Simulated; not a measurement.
# MnSe (Fm-3m): local probes and further properties, part 4 of 4

Aim: for MnSe (Fm-3m) in the cell below, make these runs: field gradients and densities at the nuclei; the cell as listed in the source, atoms relaxed; band edges over the zone; levels beside the band edges.

DFT r²SCAN, scalar-relativistic, plane waves, PAW.

## Step 5: Levels beside the edges

The COD entry's cell or inner coordinates are ideal or old and differ from later refinements, so a difference from it is no clean test against experiment.

input.yaml reads:

```yaml
crystal:
  lattice:
    - [-2.7053226752, -2.7053226752, 5.4190209226]
    - [-5.4190209226, -2.7053226752, 2.7053226752]
    - [-2.7053226752, -5.4190209226, 2.7053226752]
  atoms:
    - { symbol: Mn, position: [0.0, 0.0, 0.0], spin: 4.81 }
    - { symbol: Se, position: [1.2500000001, -0.7499999999, -0.7499999999] }
    - { symbol: Mn, position: [0.5, 0.5, 0.5], spin: -4.81 }
    - { symbol: Se, position: [1.7499999999, -0.2500000001, -0.2500000001] }
basis:
  ecutwfc: 500
  ecutrho_ratio: 4
kpoints:
  mp_grid: { grid: [8, 8, 8] }
hamiltonian:
  xc: r2scan
scf:
  occupations: { method: gaussian, width: 0.05 }
output:
  forces: true
  stress: true
  eigenvalues: true
  populations: true
  eigenstates:
    kpoints:
      - [0.5, 0.5, 0.5]
      - [0.49138869, 0.482750721, 0.49138869]
      - [0.50861131, 0.517249279, 0.50861131]
      - [0.49138869, 0.49138869, 0.482750721]
      - [0.50861131, 0.50861131, 0.517249279]
      - [0.517249279, 0.50861131, 0.50861131]
      - [0.482750721, 0.49138869, 0.49138869]
      - [0.487821769, 0.481713802, 0.481713802]
      - [0.512178231, 0.518286198, 0.518286198]
      - [0.506107967, 0.493892033, 0.5]
      - [0.493892033, 0.506107967, 0.5]
      - [0.506107967, 0.5, 0.493892033]
      - [0.493892033, 0.5, 0.506107967]
      - [0.500015392, 0.490041124, 0.490041124]
      - [0.499984608, 0.509958876, 0.509958876]
      - [0.0, 0.5, 0.5]
      - [-0.00861131, 0.482750721, 0.49138869]
      - [0.00861131, 0.517249279, 0.50861131]
      - [-0.00861131, 0.49138869, 0.482750721]
      - [0.00861131, 0.50861131, 0.517249279]
      - [0.017249279, 0.50861131, 0.50861131]
      - [-0.017249279, 0.49138869, 0.49138869]
      - [-0.012178231, 0.481713802, 0.481713802]
      - [0.012178231, 0.518286198, 0.518286198]
      - [0.006107967, 0.493892033, 0.5]
      - [-0.006107967, 0.506107967, 0.5]
      - [0.006107967, 0.5, 0.493892033]
      - [-0.006107967, 0.5, 0.506107967]
      - [1.5392e-05, 0.490041124, 0.490041124]
      - [-1.5392e-05, 0.509958876, 0.509958876]
    e_range: [-3.013015, 3.013015]
magnetization:
  spin_polarized: true
checkpoint:
  read: start.run
  write: ck
  compress: false
  write_wavefunctions: false
  write_every: 100000
```

start.run is the folder with the converged state of an earlier run on this cell.

On the command line:

```sh
$ dft run input.yaml --threads 2 --pin off --max-ram 5120MiB --backend cpu --events-out ev --progress --plain --runs-dir out
```

Log:

```text
Warning: RAYON_NUM_THREADS=2 ignored (pool sized by the plan → 2); use --threads N
basis.fft_grid_basis auto: the FFT boxes are laid along the combinations [[1, 0, -1], [0, 1, -1], [0, 0, 1]] of the cell's own vectors, 3.838, 3.838 and 6.634 Å long. The dense box has 30×30×50 points. Along the cell's own vectors, as sized, it would have 50×50×50, 2.78 times as many. Of the 12 symmetry operations that the crystal satisfies within crystal.symmetry.tolerance (time reversal apart; of a slab, those that keep its plane) the dense box along the cell's own vectors carries 12, and the one as laid loses 8 of those. basis.fft_grid_basis: typed keeps the cell's own vectors: state it where this run's energies or levels are differenced outside the engine with another run's, or held beside a run that keeps those vectors.
Engine: dft, x86_64-unknown-linux-gnu
Pseudopotentials: kind: paw
Pseudopotential: Mn, paw, valence charge 15, recommended cutoff 500 eV (meta_gga), Mn.paw
Pseudopotential: Se, paw, valence charge 16, recommended cutoff 500 eV (meta_gga), Se.paw
Functional definition: r2SCAN
  parameter k0 = 0.174
  parameter k1 = 0.065
  parameter a1 = 4.9479
  exchange = r2scan_x(k0 = k0, k1 = k1, a1 = a1)
  correlation = r2scan_c
scf.n_extra_bands: the run solves 55 bands and not the automatic 43, as the state that it takes up was solved on those
Crystal: 4 atoms, lattice volume = 79.751 Å³
Basis set: ecut = 500 eV, 1973 PW (Γ), FFT grids on a1−a3, a2−a3, a3, exchange–correlation on 120×120×200 points (64 copies of the dense FFT grid, shifted against one another)
Bands: 55, of which v1, the nominal top of the filled ones, is band 31 counted from 1 (30 counted from 0)
Symmetry: 12 space group operations
Space group: R-3m (ITA 166), of the structure as read, at distance tolerance 4.3e-5 Å
Magnetic group: BNS 166.102 (UNI 1332), of the structure as read, at distance tolerance 4.3e-5 Å
k-points: 65 of 512
Non-local potential: Mn, projectors of the file, l = 0: 3, l = 1: 2, l = 2: 3, l = 3: 1
Non-local potential: Se, projectors of the file, l = 0: 2, l = 1: 2, l = 2: 3, l = 3: 1
PAW form: soft (Blöchl's): semilocal exchange-correlation on the pseudo side does not see the compensation charge
PAW frozen core: Mn, regenerated for the run's functional (the file was generated under x = pbe(κ = 0.804, μ = 0.2195149727645171), c = pbe(β = 0.06672455060314922))
PAW frozen core: Se, regenerated for the run's functional (the file was generated under x = pbe(κ = 0.804, μ = 0.2195149727645171), c = pbe(β = 0.06672455060314922))
PAW one-centre angular grid: Mn, 590 points (default); XC on 160 Gauss nodes
PAW one-centre angular grid: Se, 590 points (default); XC on 160 Gauss nodes
Initial density: read from a saved state, or passed on in memory by an earlier SCF of this step, an earlier step, the calling program or the single point that the run made first
Stability of the state it starts from, as read at its close in the collinear treatment: not read, because the mixer in use, unlike msr1, does not test its closes by its own steps (another_mixer); its run was given moments
Starting moments: Σ|m| = 9.62 μB on 2 of 4 sites; this step starts from the density that it was given
Initial wavefunctions: pseudopotential atomic-orbital guess
Functional: x = r2scan, c = r2scan; τ floored in thin density (d = 2e-4 eV/Å³)
the translation (0.5, 0.5, 0.5) carries every atom to within crystal.symmetry.tolerance of an atom of its element with the starting moment reversed, but both spin channels are solved: the run starts from a saved state that isn't shown to keep it, or this solve from the single point that its walk made first
iter 1 solved again at ethr=1.94e-8 eV; its pass at ethr=3.10e-3 eV (dr2=1.20e-5 eV) is discarded
SCF iter   1: F=—  HF=-18767.856419 eV  |F-HF|=—  |Δ(HF+E_count)|=         —  Δρ=6.32e-8 (↑6.24e-8 ↓6.32e-8)  dr2=6.15e-12  dr2_τ=9.04e-14  dr2_m=6.60e-13  M=0.000 μB ∫|m|=9.242 μB  β_m=0.30  ethr=1.94e-8  ⟨swp⟩=6.4  Hψ=53599  notcnv=0  defer=14
eigensolver tolerance schedule: the retry pair's looser diagonalisation over-reported the residual by 1957361.50 of it (diagonalisation noise at an unbounded share of the residual, at the tolerance the schedule requests for it); recorded, not acted on — ethr = c·dr2/N_el stays at c = 1.0e-1
preconditioner: auto → Resta (q_TF=auto, 2.616 Å⁻¹)  ε∞=3.0  [insulator: Δε(μ)=1.513 eV  Ē_g=15.005 eV  σ=0.050 eV  W_gap=1.00  n_scr=28 (ndim 8)  ℏωp=21.2 eV  f_vac=0.003  D(μ)=0.00/eV (n_scr^D=0)  ε∞_Penn≈3.0]
spin=Collinear: Resta preconditioning applied to the charge; magnetization (m = ρ↑ − ρ↓) channel mixes plain (no charge-response kernel on spin).
SCF iter   2: F=-18767.856421 eV  HF=-18767.856421 eV  |F-HF|=0.00e0  |Δ(HF+E_count)|=   1.73e-6  Δρ=5.71e-8 (↑5.71e-8 ↓5.50e-8)  dr2=6.16e-12  dr2_τ=2.08e-13  dr2_m=4.74e-13  M=0.000 μB ∫|m|=9.242 μB  ethr=1.00e-12  ⟨swp⟩=8.8  Hψ=26363  notcnv=0
SCF 1 converged in 2 iterations: F = -18767.856421 eV  dr2 = 6.16e-12
this state was not tested for a lower state beside it, because the mixer in use, unlike msr1, does not test its closes by its own steps (another_mixer; see scf.mixing.algorithm and scf.lower_state_search)
NSCF: frozen V_eff on 30 k-points
SCF converged after 2 iterations
Magnetization: 0.0000 μB (31.0000 up, 31.0000 down)
Absolute magnetization: 9.2470 μB (∫|ρ↑−ρ↓|, with the PAW one-centre terms)
Spin contamination: 4.8449 ħ² per cell (⟨S²⟩ above its minimum at these occupations)
Per-site moments (μB) at R_I (Å): [(4.371821734373045, 1.118537462693635), (2.7144948828064093e-11, 1.1185374626936355), (-4.3718217347955175, 1.1185374635857026), (2.7145092612975732e-11, 1.118537462693635)]
Free energy (F): -18767.856421 eV
Harris-Foulkes:  -18767.856421 eV  (|F-HF|=0.00e0)
Internal energy: -18767.856421 eV  (E = F + TS)
E sigma→0 (E₀):  -18767.856421 eV
Fermi energy:    11.401733 eV
--- Per-component energies (eV) ---
  E_band       = -1346.417998
  E_kinetic    = 837.985107
  E_local      = -8789.482629  (includes V_loc(G=0)·N_el)
  E_nonlocal   = -679.200250
  E_hartree    = 4011.127059
  E_xc         = -411.262699
  E_vxc        = -526.245352  (∫ρ·V_xc dr)
  E_paw        = -6488.526641  (= ΣΔE_a)
  E_vpaw       = -243.191249  (= ΣTr[D̂ρ^β])
  E_aug_tail   = -0.000438  (compensation charges beyond the density's cutoff)
  E_vtau       = 31.462547  (kinetic-family band-sum trace: ∫τ·v_τ [+ j·A + Jᵃ·Aᵃ] dr)
  E_ewald      = -7244.400302
  E_core_change = -4.095627  (= ΣΔE_core)
  E_smearing   = -0.000000  (= −TS)
  E_closure    = 0.000000  (closes the sum)
  Σ components = -18767.856421   (vs F -18767.856421, Δ=0.00e0)
--- Forces (eV/Å), atoms counted from 1 ---
  atom   1  Mn     0.00000000     0.00000000     0.00000000
  atom   2  Se     0.00000004     0.00000004    -0.00000004
  atom   3  Mn     0.00000000     0.00000000    -0.00000000
  atom   4  Se    -0.00000004    -0.00000004     0.00000004
  max |Σ_I F_I| component: 0.00e0 eV/Å
--- Stress (GPa, compression-positive) ---
       -0.040579      -0.003291       0.003291
       -0.003291      -0.040579       0.003291
        0.003291       0.003291      -0.040579
  P = ⅓ Tr σ = -0.0406 GPa (-0.406 kbar)
--- Band table (eV; the first three rows and the last of 130) ---
  k-point 0 ↑: bands = ["-74.4853", "-68.3219", "-41.9803", "-41.9768", "-41.9768", "-37.3792", "-37.3792", "-37.3786", "-37.3786", "-37.3717", "-37.3717", "-37.3712", "-37.3712", "-37.3697", "-37.3695", "-35.8399", "-35.8399", "-35.8339", "-3.7947", "-2.5705", "4.4570", "6.5083", "6.5083", "7.4088", "7.4088", "7.6239", "9.5200", "9.5200", "9.7116", "9.7116", "9.7394", "12.7763", "12.7763", "12.8334", "13.4720", "14.0609", "14.0609", "14.4446", "16.9792", "16.9792", "20.3888", "20.5179", "20.5179", "20.8951", "21.5425", "23.2364", "23.2682", "23.2682", "23.7298", "24.0787", "24.0787", "24.9612", "24.9612", "27.5264", "28.0061"]
  k-point 1 ↑: bands = ["-74.4853", "-68.3218", "-41.9802", "-41.9773", "-41.9770", "-37.3793", "-37.3792", "-37.3786", "-37.3785", "-37.3717", "-37.3717", "-37.3712", "-37.3712", "-37.3696", "-37.3694", "-35.8409", "-35.8401", "-35.8336", "-3.6626", "-2.5335", "4.6622", "6.4211", "6.5398", "7.2871", "7.3584", "7.5982", "8.5169", "9.0905", "9.2839", "9.7493", "10.0920", "12.7228", "12.8327", "12.9440", "13.4806", "13.8372", "14.5326", "15.3135", "16.9335", "17.6343", "19.4030", "20.3051", "20.3403", "20.9074", "20.9899", "22.7805", "23.0570", "23.5181", "24.0706", "24.2595", "25.2311", "25.3490", "26.4997", "27.0791", "28.9389"]
  k-point 2 ↑: bands = ["-74.4852", "-68.3217", "-41.9801", "-41.9784", "-41.9773", "-37.3792", "-37.3791", "-37.3788", "-37.3783", "-37.3717", "-37.3715", "-37.3713", "-37.3711", "-37.3695", "-37.3693", "-35.8432", "-35.8406", "-35.8330", "-3.3071", "-2.4457", "5.1881", "6.2054", "6.4794", "6.5834", "7.3079", "7.4928", "7.7444", "8.2882", "8.8084", "9.7782", "9.8398", "12.5351", "12.9272", "13.2252", "13.4577", "13.5579", "15.2621", "16.3002", "17.7481", "18.3011", "18.6694", "18.9850", "20.0551", "20.1101", "21.1173", "23.3453", "23.4258", "23.7034", "23.9805", "26.3323", "26.4389", "27.1610", "28.8737", "29.1597", "30.5779"]
  k-point 64 ↓: bands = ["-74.4853", "-68.3219", "-41.9803", "-41.9768", "-41.9768", "-37.3796", "-37.3796", "-37.3783", "-37.3783", "-37.3715", "-37.3715", "-37.3714", "-37.3714", "-37.3696", "-37.3695", "-35.8399", "-35.8399", "-35.8339", "-3.2699", "-3.2521", "6.0312", "6.6192", "6.6192", "6.7455", "7.4169", "7.4169", "8.0580", "8.6592", "8.6592", "10.6456", "10.6456", "12.6698", "12.7067", "12.7067", "13.7084", "13.7084", "15.1377", "15.7120", "18.5690", "18.7914", "18.7914", "19.0364", "19.0364", "19.4264", "21.9982", "21.9982", "22.1259", "22.4279", "22.5628", "22.5628", "27.0676", "27.1603", "29.1935", "29.1935", "29.5802"]
--- Löwdin populations: 4 sites ---
  site symbol       q [e]    m [muB]
     0     Mn     13.9112     4.5627
     1     Se     16.9723    -0.0000
     2     Mn     13.9112    -4.5627
     3     Se     16.9723    -0.0000
  spilling = 0.003758 (of n_electrons = 62.000000)
```

Wall time 24 s (2 threads of Intel Xeon Platinum 8488C (Sapphire Rapids), shared host); peak memory 0.94 GiB.

Result: volume 19.938 Å³/atom, pressure -0.04 GPa, mesh gap 1.51 eV, moments in the atoms' spheres Mn 4.37, -4.37 μB.

## Step 6: Summary of results

This closing draws on all 4 parts.

| quantity | value |
| --- | --- |
| largest field gradient | -0.63 × 10²¹ V/m² at Se2 |
| largest field gradient (listed cell) | -0.46 × 10²¹ V/m² at Se2 |
| pressure at the listed cell | -0.7 GPa |
| electron masses along seven directions | 0.50 to 1.62 mₑ |
| hole masses along seven directions | 0.16 to 1.17 mₑ |

What this shows: At the listed cell this level shows -0.7 GPa: it wants a smaller volume, 19.94 against 20.12 Å³/atom.
